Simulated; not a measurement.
# GeHBr (triplet): from a generated start to a stationary point

Aim: relax a generated start of GeHBr (triplet) and see which bonds hold.

Computed with an electronic-structure code, Gaussian basis. Level: UKS PBE0/def2-TZVP.

## (1) The system as given

3 atoms, charge 0, spin multiplicity 3.

Atoms are counted from 1 here; the program's logs count them from 0.

Bond lengths: Ge1–Br2 2.374 Å, Ge1–H3 1.620 Å. Angles: Br2–Ge1–H3 104.4°.

As a file:

```xyz
3

Ge   -1.2190   -0.1844   -0.0023
Br    1.1313    0.1511    0.0021
H    -1.8391    1.3125   -0.0002
```

The start was built by rule and, where that kept it together, relaxed with GFN2-xTB. Sticks and bond lists go by distance. No spin-orbit coupling is included. 

## (2) The run

Contents of in.yaml:

```yaml
crystal:
  periodic: [false, false, false]
  atoms:
    - {symbol: Ge, position_ang: [-1.218961, -0.184409, -0.002325]}
    - {symbol: Br, position_ang: [1.131346, 0.151088, 0.002116]}
    - {symbol: H, position_ang: [-1.839122, 1.312528, -0.000185]}
basis:
  gaussian: {orbitals: def2-TZVP}
magnetization: {spin_polarized: true, initial_magnetization: 2}
hamiltonian: {xc: pbe0}
relax: {f_tol: 0.004, max_steps: 80}
```

The run is started by

```
> dft run in.yaml --threads 1 --pin off --events-out ev --progress --plain --max-ram 2176MiB
```

What it wrote, shortened:

```text
Functional definition: PBE0
  name "PBE0"
  cite "Adamo & Barone, J. Chem. Phys. 110, 6158 (1999) doi:10.1063/1.478522"
  cite "Perdew, Burke & Ernzerhof, Phys. Rev. Lett. 77, 3865 (1996) doi:10.1103/PhysRevLett.77.3865"
  parent pbe
[...]
731 factors; integrals over basis functions are off by at most 3.0e-4 eV
[...]
mean field -126564.28311569 eV, -4651.1516161493 hartree, gradient 8.6e-5 eV, S^2 2.005696; 0 other end points of the search recorded, 0 dependent functions left out
[...]
reference -126564.28313888 eV, -4651.1516170015 hartree; 35, 33 occupied and 67, 69 virtual orbitals, 731 factors
relax step   1: F+E_penalty+E_count = -126564.28311569 eV  Δ(F+E_penalty+E_count) = +0.000e0 eV  max|allowed force component| = 1.059e0 eV/Å  Δτ_max = 0.0000 Å  (31 SCF iters, accepted)
[...]
relax step   3: F+E_penalty+E_count = -126564.38262926 eV  Δ(F+E_penalty+E_count) = -9.909e-3 eV  max|allowed force component| = 3.903e-2 eV/Å  Δτ_max = 0.0401 Å  (36 SCF iters, accepted)
[...]
relax step   4: F+E_penalty+E_count = -126564.38273601 eV  Δ(F+E_penalty+E_count) = -1.068e-4 eV  max|allowed force component| = 2.614e-3 eV/Å  Δτ_max = 0.0047 Å  (29 SCF iters, accepted)
731 factors; integrals over basis functions are off by at most 3.8e-4 eV
mean field -126564.38273601 eV, -4651.1552771285 hartree, gradient 2.1e-5 eV, S^2 2.004354; 1 other end points of the search recorded, 0 dependent functions left out
[...]
reference -126564.38275935 eV, -4651.1552779863 hartree; 35, 33 occupied and 67, 69 virtual orbitals, 731 factors
Total energy: -126564.38275935 eV, -4651.1552779863 hartree
Atom 0 at    -1.148059    -0.078101    -0.001990 Å, force     0.001697    -0.002614    -0.000003 eV/Å
Atom 1 at     1.145801     0.086962     0.002005 Å, force    -0.001712     0.000576    -0.000002 eV/Å
Atom 2 at    -1.924480     1.270346    -0.000409 Å, force     0.000016     0.002038     0.000004 eV/Å
Dipole moment:    -0.264950     0.002560    -0.000416 e Å
```

Wall time 31 s (1 thread of Arm Neoverse V1, shared host); peak memory 0.25 GiB.

Step by step:

```tsv
step	energy from step 1 (eV)	largest force component (eV/Å)
1	0.0000	1.0588
2	-0.0896	0.3154
3	-0.0995	0.0390
4	-0.0996	0.0026
```

Bond lengths before and after, largest changes first:

```tsv
bond	before (Å)	after (Å)	change (Å)
Ge1–Br2	2.374	2.300	-0.074
Ge1–H3	1.620	1.556	-0.064
```

Mulliken charges at the end point, from the report:

```tsv
atom	value (e)
Ge1	0.14
Br2	-0.23
H3	0.09
```

At the end: Bond lengths: Ge1–Br2 2.300 Å, Ge1–H3 1.556 Å. Angles: Br2–Ge1–H3 115.8°.

## (3) Results

```
                  quantity            value
                     steps                4
             energy gained         0.100 eV
shift from the start (rms)          0.100 Å
              total energy  -126564.3828 eV
             dipole moment           1.27 D
                      ⟨S²⟩            2.004
```

In words: The bonds of the start are those of the end. Ge1–Br2 went from 2.374 to 2.300 Å. No vibrations were run, so this is a stationary point, not a proven minimum, and this spin need not be the ground state's.
